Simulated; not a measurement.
**Al: other elements on the same sites**

What happens to the structure of Al under Al → In; Al → Si? Each swap replaces an element on all its sites; cell and atoms are relaxed again.

Method: DFT PBE+D3(BJ), scalar-relativistic, plane waves, PAW.

2 further runs of the same task are left out: 2 set aside as unsound or not needed.

### Step 1. The structure to begin with

The structure is hexagonal, space group P6_3/mmc (No. 194). The conventional cell has a = 2.804 Å, b = 2.804 Å, c = 4.676 Å, α = 90.00°, β = 90.00°, γ = 120.00°. Al (site symmetry -6m2) is surrounded by 12 Al at 2.80 to 2.84 Å.

Structure file:

```
CELL_PARAMETERS angstrom
2.80382 0.00000 0.00000
-1.40191 2.42818 0.00000
0.00000 0.00000 4.67640
ATOMIC_POSITIONS crystal
Al 0.66667 0.33333 0.75000
Al 0.33333 0.66667 0.25000
```

It goes back to an entry of the Materials Project, which need not be the stable form.

It is the result of an earlier relaxation at this level (volume 15.92 Å³/atom; gap on the mesh: none (metal)).

### Step 2. The substitution Al → In

The start of In: fractional positions of relaxed Al, cell scaled by 1.114, a guess from tabulated radii.

### Step 3. Quick check of gap, pressure and forces (In)

input.yaml

```yaml
crystal:
  lattice:
    - [3.1220625582, 0.0, 0.0]
    - [-1.5610312791, 2.7037854876, 0.0]
    - [0.0, 0.0, 5.2071773151]
  atoms:
    - { symbol: In, position: [0.6666666667, 0.3333333333, 0.75] }
    - { symbol: In, position: [0.3333333333, 0.6666666667, 0.25] }
basis:
  ecutwfc: 420
kpoints:
  mp_grid: { grid: [6, 6, 4] }
hamiltonian:
  xc: pbe
  dispersion: d3bj
scf:
  occupations: { method: gaussian, width: 0.1 }
output:
  forces: true
  stress: true
  eigenvalues: true
```

On the command line:

```bash
dft run input.yaml --threads 1 --pin off --max-ram 2560MiB --backend cpu --events-out ev --progress --plain --runs-dir out
```

What it wrote (excerpt; [...] marks lines left out):

```text
[...]
SCF converged after 6 iterations
Free energy (F): -11196.138567 eV
[...]
E sigma→0 (E₀):  -11196.136716 eV
Entropy (-TS):   -0.003703 eV (-1.852 meV/atom)
Fermi energy:    12.944289 eV
[...]
--- Forces (eV/Å), atoms counted from 1 ---
  atom   1  In     0.00000000    -0.00000000     0.00000000
  atom   2  In    -0.00000000     0.00000000     0.00000000
[...]
--- Stress (GPa, compression-positive) ---
       11.393034       0.000000       0.000000
       -0.000000      11.393034       0.000000
        0.000000       0.000000      11.067256
  P = ⅓ Tr σ = 11.2844 GPa (112.844 kbar)
--- Band table (eV; the first three rows and the last of 21) ---
  k-point 0: bands = ["-2.1126", "-1.9814", "-1.9043", "-1.9043", "-1.8588", "-1.8588", "-1.7470", "-1.7470", "-1.4714", "-1.4714", "2.0785", "8.2864", "8.6394", "22.8865", "22.8865", "24.3483", "24.3902"]
[...]
```

Run time: 1 s. Hardware: 1 thread of Arm Neoverse V1, shared host; peak memory 0.28 GiB.

The probe gives pressure 11.3 GPa, largest force 0.00 eV/Å, gap on this mesh none (metal). Stress or forces are large, so a loose relaxation on a coarse mesh comes first.

### Step 4. Coarse relaxation (In)

input.yaml: that of step 3 with these lines changed.

```diff
@@ -21 +21,6 @@
   eigenvalues: true
+relax:
+  adjacent_minimum: "off"
+  f_tol: 0.05
+  max_steps: 60
+  cell: { stress_tol: 0.5 }
```

On the command line:

```bash
dft run input.yaml --threads 1 --pin off --max-ram 2560MiB --backend cpu --events-out ev --progress --plain --runs-dir out
```

What it wrote:

```text
Warning: RAYON_NUM_THREADS=1 ignored (pool sized by the plan → 1); use --threads N
Engine: dft, aarch64-unknown-linux-gnu
Pseudopotentials: kind: paw
Pseudopotential: In, paw, valence charge 13, recommended cutoff 420 eV (normal), In.paw
Functional definition: PBE
  parameter kappa = 0.804
  parameter beta = 0.06672455060314922
  exchange = pbe_x(kappa = kappa, mu = beta*pi^2/3)
  correlation = pbe_c(beta = beta)
Crystal: 2 atoms, lattice volume = 43.956 Å³
Basis set: ecut = 420 eV, 881 PW (Γ), exchange–correlation on 48×48×72 points (8 copies of the dense FFT grid, shifted against one another)
Bands: 17, of which v1, the nominal top of the filled ones, is band 13 counted from 1 (12 counted from 0)
Symmetry: 24 space group operations
Space group: P63/mmc (ITA 194), of the structure as read, at distance tolerance 3.5e-5 Å
k-points: 21 of 144
Non-local potential: In, projectors of the file, l = 0: 2, l = 1: 2, l = 2: 2, l = 3: 2
PAW form: soft (Blöchl's): semilocal exchange-correlation on the pseudo side does not see the compensation charge
PAW one-centre angular grid: In, 590 points (default); XC on 64 Gauss nodes
Initial density: superposition of atomic densities (neutral atoms: chi_scale 0, normalization atom), corrected by the library's trained network
Initial wavefunctions: pseudopotential atomic-orbital guess
Functional: x = pbe(κ = 0.804, μ = 0.2195149727645171), c = pbe(β = 0.06672455060314922)
SCF iter   1: F=—  HF=-11196.139812 eV  |F-HF|=—  |Δ(HF+E_count)|=         —  Δρ=9.96e-4  dr2=3.47e-4  ethr=1.77e-3  ⟨swp⟩=5.7  Hψ=1768  notcnv=0
preconditioner: auto → none  [insulator: Δε(μ)=0.166 eV  Ē_g=16.808 eV  σ=0.100 eV  W_gap=0.73  n_scr=10 (ndim 8)  ℏωp=28.6 eV  f_vac=0.000  D(μ)=0.74/eV (n_scr^D=2)  ε∞_Penn≈3.9]
SCF iter   2: F=—  HF=-11196.138565 eV  |F-HF|=—  |Δ(HF+E_count)|=   1.25e-3  Δρ=7.01e-4  dr2=1.29e-4  ethr=1.33e-6  ⟨swp⟩=2.0  Hψ=786  notcnv=0
SCF iter   3: F=—  HF=-11196.138558 eV  |F-HF|=—  |Δ(HF+E_count)|=   6.40e-6  Δρ=2.31e-4  dr2=1.13e-5  ethr=4.96e-7  ⟨swp⟩=2.0  Hψ=572  notcnv=0
SCF iter   4: F=—  HF=-11196.138565 eV  |F-HF|=—  |Δ(HF+E_count)|=   6.95e-6  Δρ=8.71e-5  dr2=1.87e-6  ethr=4.34e-8  ⟨swp⟩=2.0  Hψ=430  notcnv=0
SCF iter   5: F=—  HF=-11196.138567 eV  |F-HF|=—  |Δ(HF+E_count)|=   2.03e-6  Δρ=2.87e-5  dr2=2.18e-7  ethr=7.19e-9  ⟨swp⟩=2.0  Hψ=418  notcnv=0
SCF iter   6: F=-11196.138567 eV  HF=-11196.138567 eV  |F-HF|=5.49e-9  |Δ(HF+E_count)|=  9.19e-10  Δρ=4.85e-6  dr2=5.71e-9  ethr=3.85e-10  ⟨swp⟩=5.0  Hψ=1473  notcnv=0
SCF 1 converged in 6 iterations: F = -11196.138567 eV  dr2 = 5.71e-9
relax step   1: F+E_penalty+E_count = -11196.13856743 eV  Δ(F+E_penalty+E_count) = +0.000e0 eV  max|allowed force component| = 7.401e-17 eV/Å  Δτ_max = 0.0000 Å  P = +11.284 GPa  Ω = 43.956 Å³  (6 SCF iters, dr2 threshold 1.00e-7 eV, accepted)
Crystal: 2 atoms, lattice volume = 50.665 Å³
Basis set: ecut = 420 eV, 1003 PW (Γ), exchange–correlation on 48×48×72 points (8 copies of the dense FFT grid, shifted against one another)
Initial density: handed on by an earlier stage of this run
Initial wavefunctions: those handed on with the density
iter 1 solved again at ethr=2.55e-5 eV; its pass at ethr=3.10e-3 eV (dr2=6.64e-3 eV) is discarded
SCF iter   1: F=—  HF=-11196.372688 eV  |F-HF|=—  |Δ(HF+E_count)|=         —  Δρ=3.16e-3  dr2=6.63e-3  ethr=2.55e-5  ⟨swp⟩=1.0  Hψ=2490  notcnv=0
preconditioner: auto → none  [insulator: Δε(μ)=0.158 eV  Ē_g=16.209 eV  σ=0.100 eV  W_gap=0.70  n_scr=10 (ndim 8)  ℏωp=26.6 eV  f_vac=0.000  D(μ)=0.79/eV (n_scr^D=2)  ε∞_Penn≈3.7]
SCF iter   2: F=—  HF=-11196.370665 eV  |F-HF|=—  |Δ(HF+E_count)|=   2.02e-3  Δρ=1.64e-3  dr2=7.49e-4  ethr=2.55e-5  ⟨swp⟩=2.0  Hψ=568  notcnv=0
SCF iter   3: F=—  HF=-11196.370625 eV  |F-HF|=—  |Δ(HF+E_count)|=   3.98e-5  Δρ=4.77e-4  dr2=8.13e-5  ethr=2.88e-6  ⟨swp⟩=1.0  Hψ=357  notcnv=0
SCF iter   4: F=—  HF=-11196.370619 eV  |F-HF|=—  |Δ(HF+E_count)|=   6.20e-6  Δρ=3.60e-5  dr2=4.32e-7  ethr=3.13e-7  ⟨swp⟩=2.7  Hψ=631  notcnv=0
SCF iter   5: F=-11196.370619 eV  HF=-11196.370619 eV  |F-HF|=1.83e-8  |Δ(HF+E_count)|=   1.13e-7  Δρ=6.87e-6  dr2=1.63e-8  ethr=7.69e-10  ⟨swp⟩=5.7  Hψ=1677  notcnv=0
SCF 2 converged in 5 iterations: F = -11196.370619 eV  dr2 = 1.63e-8
relax step   2: F+E_penalty+E_count = -11196.37061910 eV  Δ(F+E_penalty+E_count) = -2.321e-1 eV  max|allowed force component| = 1.850e-16 eV/Å  Δτ_max = 0.0000 Å  P = +1.230 GPa  Ω = 50.665 Å³  energy of the carried Pulay correction = -2.058e-3 eV  (5 SCF iters, dr2 threshold 2.00e-7 eV, accepted)
Crystal: 2 atoms, lattice volume = 51.628 Å³
Basis set: ecut = 420 eV, 1027 PW (Γ), exchange–correlation on 48×48×72 points (8 copies of the dense FFT grid, shifted against one another)
iter 1 solved again at ethr=2.09e-7 eV; its pass at ethr=3.10e-3 eV (dr2=5.44e-5 eV) is discarded
SCF iter   1: F=—  HF=-11196.375047 eV  |F-HF|=—  |Δ(HF+E_count)|=         —  Δρ=3.69e-4  dr2=9.04e-5  ethr=2.09e-7  ⟨swp⟩=3.0  Hψ=2430  notcnv=0
preconditioner: auto → none  [insulator: Δε(μ)=0.160 eV  Ē_g=16.070 eV  σ=0.100 eV  W_gap=0.71  n_scr=10 (ndim 8)  ℏωp=26.4 eV  f_vac=0.000  D(μ)=0.78/eV (n_scr^D=2)  ε∞_Penn≈3.7]
SCF iter   2: F=—  HF=-11196.375016 eV  |F-HF|=—  |Δ(HF+E_count)|=   3.11e-5  Δρ=2.01e-4  dr2=1.11e-5  ethr=2.09e-7  ⟨swp⟩=2.0  Hψ=630  notcnv=0
SCF iter   3: F=—  HF=-11196.375015 eV  |F-HF|=—  |Δ(HF+E_count)|=   7.20e-7  Δρ=5.42e-5  dr2=1.06e-6  ethr=4.27e-8  ⟨swp⟩=1.0  Hψ=357  notcnv=0
SCF iter   4: F=-11196.375015 eV  HF=-11196.375015 eV  |F-HF|=1.09e-9  |Δ(HF+E_count)|=   1.17e-9  Δρ=3.62e-6  dr2=4.34e-9  ethr=7.69e-10  ⟨swp⟩=5.7  Hψ=1740  notcnv=0
SCF 3 converged in 4 iterations: F = -11196.375015 eV  dr2 = 4.34e-9
relax step   3: F+E_penalty+E_count = -11196.37501508 eV  Δ(F+E_penalty+E_count) = -4.396e-3 eV  max|allowed force component| = 2.035e-16 eV/Å  Δτ_max = 0.0000 Å  P = +0.336 GPa  Ω = 51.628 Å³  energy of the carried Pulay correction = -2.316e-3 eV  (4 SCF iters, dr2 threshold 2.00e-7 eV, accepted)
Basis set: ecut = 420 eV, 1027 PW (Γ), exchange–correlation on 48×48×80 points (8 copies of the dense FFT grid, shifted against one another)
Initial wavefunctions: pseudopotential atomic-orbital guess (no wavefunctions were taken with the density)
iter 1 solved again at ethr=7.92e-8 eV; its pass at ethr=3.10e-3 eV (dr2=2.06e-5 eV) is discarded
SCF iter   1: F=—  HF=-11196.376589 eV  |F-HF|=—  |Δ(HF+E_count)|=         —  Δρ=2.34e-4  dr2=5.77e-6  ethr=7.92e-8  ⟨swp⟩=3.4  Hψ=2756  notcnv=0
preconditioner: auto → none  [insulator: Δε(μ)=0.160 eV  Ē_g=16.062 eV  σ=0.100 eV  W_gap=0.71  n_scr=10 (ndim 8)  ℏωp=26.4 eV  f_vac=0.000  D(μ)=0.78/eV (n_scr^D=2)  ε∞_Penn≈3.7]
SCF iter   2: F=—  HF=-11196.376592 eV  |F-HF|=—  |Δ(HF+E_count)|=   2.99e-6  Δρ=9.82e-5  dr2=9.73e-7  ethr=2.22e-8  ⟨swp⟩=2.0  Hψ=569  notcnv=0
SCF iter   3: F=—  HF=-11196.376598 eV  |F-HF|=—  |Δ(HF+E_count)|=   5.44e-6  Δρ=2.80e-5  dr2=5.86e-8  ethr=3.74e-9  ⟨swp⟩=2.3  Hψ=478  notcnv=0
SCF iter   4: F=-11196.376598 eV  HF=-11196.376598 eV  |F-HF|=1.78e-9  |Δ(HF+E_count)|=   1.46e-7  Δρ=2.84e-6  dr2=1.38e-9  ethr=7.69e-12  ⟨swp⟩=3.8  Hψ=1720  notcnv=0
SCF 4 converged in 4 iterations: F = -11196.376598 eV  dr2 = 1.38e-9
relax step   4: F+E_penalty+E_count = -11196.37659774 eV  Δ(F+E_penalty+E_count) = -1.583e-3 eV  max|allowed force component| = 2.035e-16 eV/Å  Δτ_max = 0.0000 Å  P = +0.307 GPa  Ω = 51.628 Å³  stress off target by 3.19e-1 GPa  SCF on the basis re-selected at this cell (its energy is not comparable with the rows above)  (4 SCF iters)
basis re-selected at this cell: Δ(F+E_penalty+E_count) = -1.583e-3 eV, ΔP = -0.029 GPa vs the last step (what re-selecting the basis moved, of the pressure what is left beyond the Pulay correction that the steps carried, after the strain that the cell walked since its last selection, with what the two solves' SCF thresholds leave and, on support functions, any second-order correction that the steps lacked; it is no measure of the basis error at this ecutwfc). The dense FFT grid was sized anew with the basis: this SCF ran on 24×24×40 points, the steps before it on 24×24×36, so part of this shift can come from that change (see relax.cell in the input reference). This SCF's stress stands 3.19e-1 GPa from its target on what of the cell is left free (relax.cell.stress_tol is 5.00e-1 GPa) and its largest allowed force component is 2.04e-16 eV/Å (relax.f_tol is 5.00e-2 eV/Å): within both
SCF converged after 4 iterations
Free energy (F): -11196.376598 eV
Harris-Foulkes:  -11196.376598 eV  (|F-HF|=1.78e-9)
Internal energy: -11196.372699 eV  (E = F + TS)
E sigma→0 (E₀):  -11196.374648 eV
Entropy (-TS):   -0.003899 eV (-1.949 meV/atom)
Fermi energy:    10.350042 eV
--- Per-component energies (eV) ---
  E_band       = -42.364126
  E_kinetic    = 483.074864
  E_local      = -2133.340290  (includes V_loc(G=0)·N_el)
  E_nonlocal   = 732.231845
  E_hartree    = 836.979628
  E_xc         = -432.238356
  E_vxc        = -200.296120  (∫ρ·V_xc dr)
  E_paw        = -8304.344429  (= ΣΔE_a)
  E_vpaw       = -597.993570  (= ΣTr[D̂ρ^β])
  E_aug_tail   = 0.000051  (compensation charges beyond the density's cutoff)
  E_ewald      = -2378.050095
  E_disp       = -0.685918  (pairwise vdW)
  E_smearing   = -0.003899  (= −TS)
  E_closure    = 0.000000  (closes the sum)
  Σ components = -11196.376598   (vs F -11196.376598, Δ=0.00e0)
--- Forces (eV/Å), atoms counted from 1 ---
  atom   1  In     0.00000000    -0.00000000     0.00000000
  atom   2  In     0.00000000     0.00000000    -0.00000000
  max |Σ_I F_I| component: 0.00e0 eV/Å
--- Stress (GPa, compression-positive) ---
        0.318634       0.000000       0.000000
        0.000000       0.318634       0.000000
        0.000000       0.000000       0.284796
  P = ⅓ Tr σ = 0.3074 GPa (3.074 kbar)
--- Band table (eV; the first three rows and the last of 21) ---
  k-point 0: bands = ["-4.2869", "-4.2308", "-4.1797", "-4.1797", "-4.1518", "-4.1518", "-4.0784", "-4.0784", "-3.8947", "-3.8947", "0.8072", "5.8968", "6.9346", "19.1557", "19.1557", "20.7290", "20.9807"]
  k-point 1: bands = ["-4.2743", "-4.2339", "-4.1939", "-4.1939", "-4.1667", "-4.1667", "-4.0332", "-4.0332", "-3.9107", "-3.9107", "1.1450", "3.9070", "9.5878", "17.4435", "19.4411", "19.4411", "20.8161"]
  k-point 2: bands = ["-4.2494", "-4.2494", "-4.1914", "-4.1914", "-4.1914", "-4.1914", "-3.9608", "-3.9608", "-3.9608", "-3.9608", "2.1751", "2.1751", "13.2835", "13.2835", "20.1667", "20.1667", "20.1667"]
  k-point 20: bands = ["-4.2610", "-4.2610", "-4.1337", "-4.1337", "-4.0482", "-4.0482", "-4.0329", "-4.0329", "-3.8874", "-3.8874", "8.1219", "8.1219", "9.1001", "9.1001", "10.0371", "10.0371", "17.8678"]
--- Relaxed structure (3 steps of the walk, 3 accepted, 1 SCFs on fresh bases) ---
  F+E_penalty+E_count = -11196.37659774 eV   max|allowed force component| = 2.035e-16 eV/Å   (the final SCF, on the basis selected at the relaxed cell)
  cell:  # Å, volume = 51.6276 Å³
    - [3.2945953878340335, 1.453880562948252e-32, -2.839610474508305e-35]
    - [-1.6472976939170167, 2.853203301055318, -1.65804081691553e-33]
    - [-4.736085511085915e-35, -3.220538147538422e-33, 5.492213764326431]
  atoms:
    - { symbol: In, position: [0.6666666666666667, 0.33333333333333337, 0.75] }
    - { symbol: In, position: [0.33333333333333337, 0.6666666666666667, 0.25] }
```

Wall time 4.3 s (1 thread of Arm Neoverse V1, shared host); peak memory 0.3 GiB.

Relaxation path:

| step | energy from step 1 (eV/cell) | largest force component (eV/Å) | pressure (GPa) | volume (Å³) |
| --- | --- | --- | --- | --- |
| 1 | 0.0000 | 0.0000 | 11.28 | 43.96 |
| 2 | -0.2321 | 0.0000 | 1.23 | 50.66 |
| 3 | -0.2364 | 0.0000 | 0.34 | 51.63 |
| 4 | -0.2380 | 0.0000 | 0.31 | 51.63 |

Step 1 is the start. Step 4 repeats the geometry before it on a plane-wave basis chosen anew for that cell, so its energy need not be comparable with the rows above.

|  | before | after | change |
| --- | --- | --- | --- |
| a (Å) | 3.122 | 3.295 | +5.5 % |
| b (Å) | 3.122 | 3.295 | +5.5 % |
| c (Å) | 5.207 | 5.492 | +5.5 % |
| volume (Å³/atom) | 21.98 | 25.81 | +17.5 % |
| shortest distance (Å) | 3.122 | 3.295 | +5.5 % |
| space group (0.01 Å) | P6_3/mmc | P6_3/mmc | same |

The run keeps the 24 symmetry operations of the start, so it could not have lowered the symmetry.

### Step 5. Relaxing cell and atoms (In)

input.yaml

```yaml
crystal:
  lattice:
    - [3.2945953878, 0.0, 0.0]
    - [-1.6472976939, 2.8532033011, 0.0]
    - [0.0, 0.0, 5.4922137643]
  atoms:
    - { symbol: In, position: [0.6666666667, 0.3333333333, 0.75] }
    - { symbol: In, position: [0.3333333333, 0.6666666667, 0.25] }
basis:
  ecutwfc: 420
kpoints:
  mp_grid: { grid: [12, 12, 8] }
hamiltonian:
  xc: pbe
  dispersion: d3bj
scf:
  occupations: { method: gaussian, width: 0.1 }
output:
  forces: true
  stress: true
  eigenvalues: true
relax:
  adjacent_minimum: "off"
  f_tol: 0.01
  max_steps: 60
  cell: { stress_tol: 0.1 }
```

On the command line:

```bash
dft run input.yaml --threads 1 --pin off --max-ram 2560MiB --backend cpu --events-out ev --progress --plain --runs-dir out
```

What it wrote (excerpt; [...] marks lines left out):

```text
Warning: RAYON_NUM_THREADS=1 ignored (pool sized by the plan → 1); use --threads N
[...]
Pseudopotentials: kind: paw
Pseudopotential: In, paw, valence charge 13, recommended cutoff 420 eV (normal), In.paw
Functional definition: PBE
[...]
Crystal: 2 atoms, lattice volume = 51.628 Å³
Basis set: ecut = 420 eV, 1027 PW (Γ), exchange–correlation on 48×48×80 points (8 copies of the dense FFT grid, shifted against one another)
[...]
  F+E_penalty+E_count = -11196.33784789 eV   max|allowed force component| = 1.399e-16 eV/Å   (the final SCF, on the basis selected at the relaxed cell)
  cell:  # Å, volume = 52.4938 Å³
    - [3.3361266084552454, -2.1811814523741728e-32, -2.5755226408174233e-19]
    - [-1.6680633042276227, 2.889170393163464, 1.2877613204087116e-19]
    - [-4.293492594071043e-19, 0.0, 5.446183071807629]
  atoms:
    - { symbol: In, position: [0.6666666666666666, 0.3333333333333333, 0.75] }
    - { symbol: In, position: [0.3333333333333333, 0.6666666666666666, 0.25] }
```

Run time: 18 s. Hardware: 1 thread of Arm Neoverse V1, shared host; peak memory 0.36 GiB.

The steps of the relaxation:

```
step  energy from step 1 (eV/cell)  largest force component (eV/Å)  pressure (GPa)  volume (Å³)
   1                        0.0000                          0.0000            0.66        51.63
   2                       -0.0034                          0.0000            0.01        52.42
   3                       -0.0039                          0.0000           -0.02        52.49
   4                       -0.0041                          0.0000           -0.03        52.49
```

Step 1 is the start. Step 4 repeats the geometry before it on a plane-wave basis chosen anew for that cell, so its energy need not be comparable with the rows above.

|  | before | after | change |
| --- | --- | --- | --- |
| a (Å) | 3.295 | 3.336 | +1.3 % |
| b (Å) | 3.295 | 3.336 | +1.3 % |
| c (Å) | 5.492 | 5.446 | -0.8 % |
| volume (Å³/atom) | 25.81 | 26.25 | +1.7 % |
| shortest distance (Å) | 3.295 | 3.335 | +1.2 % |
| space group (0.01 Å) | P6_3/mmc | P6_3/mmc | same |

The run keeps the 24 symmetry operations of the start, so it could not have lowered the symmetry.

### Step 6. The substitution Al → Si

Si starts from the relaxed positions of Al, with all lengths scaled by 0.945, a guess from tabulated radii.

### Step 7. Probe: one point at the start (Si)

input.yaml

```yaml
crystal:
  lattice:
    - [2.6491073082, 0.0, 0.0]
    - [-1.3245536541, 2.2941942262, 0.0]
    - [0.0, 0.0, 4.4183520424]
  atoms:
    - { symbol: Si, position: [0.6666666667, 0.3333333333, 0.75] }
    - { symbol: Si, position: [0.3333333333, 0.6666666667, 0.25] }
basis:
  ecutwfc: 420
kpoints:
  mp_grid: { grid: [6, 6, 4] }
hamiltonian:
  xc: pbe
  dispersion: d3bj
scf:
  occupations: { method: gaussian, width: 0.1 }
output:
  forces: true
  stress: true
  eigenvalues: true
```

On the command line:

```bash
dft run input.yaml --threads 1 --pin off --max-ram 2560MiB --backend cpu --events-out ev --progress --plain --runs-dir out
```

What it wrote (excerpt; [...] marks lines left out):

```text
[...]
SCF converged after 6 iterations
Free energy (F): -1271.479799 eV
[...]
E sigma→0 (E₀):  -1271.478225 eV
Entropy (-TS):   -0.003148 eV (-1.574 meV/atom)
Fermi energy:    12.284348 eV
[...]
--- Forces (eV/Å), atoms counted from 1 ---
  atom   1  Si    -0.00000000    -0.00000000     0.00000000
  atom   2  Si    -0.00000000     0.00000000     0.00000000
[...]
--- Stress (GPa, compression-positive) ---
        2.746775       0.000000       0.000000
        0.000000       2.746775      -0.000000
        0.000000      -0.000000      -4.800133
  P = ⅓ Tr σ = 0.2311 GPa (2.311 kbar)
--- Band table (eV; the first three rows and the last of 21) ---
  k-point 0: bands = ["-3.3774", "3.6356", "4.2571", "20.8785", "20.8785", "22.1090", "22.1090", "23.1837"]
[...]
```

It took 0.48 s on 1 thread of Arm Neoverse V1, shared host; peak memory 0.24 GiB.

The probe gives pressure 0.2 GPa, largest force 0.00 eV/Å, gap on this mesh none (metal). By this gap the next run takes a mesh of 18×18×10.

(Continued in part 2 of 3.)
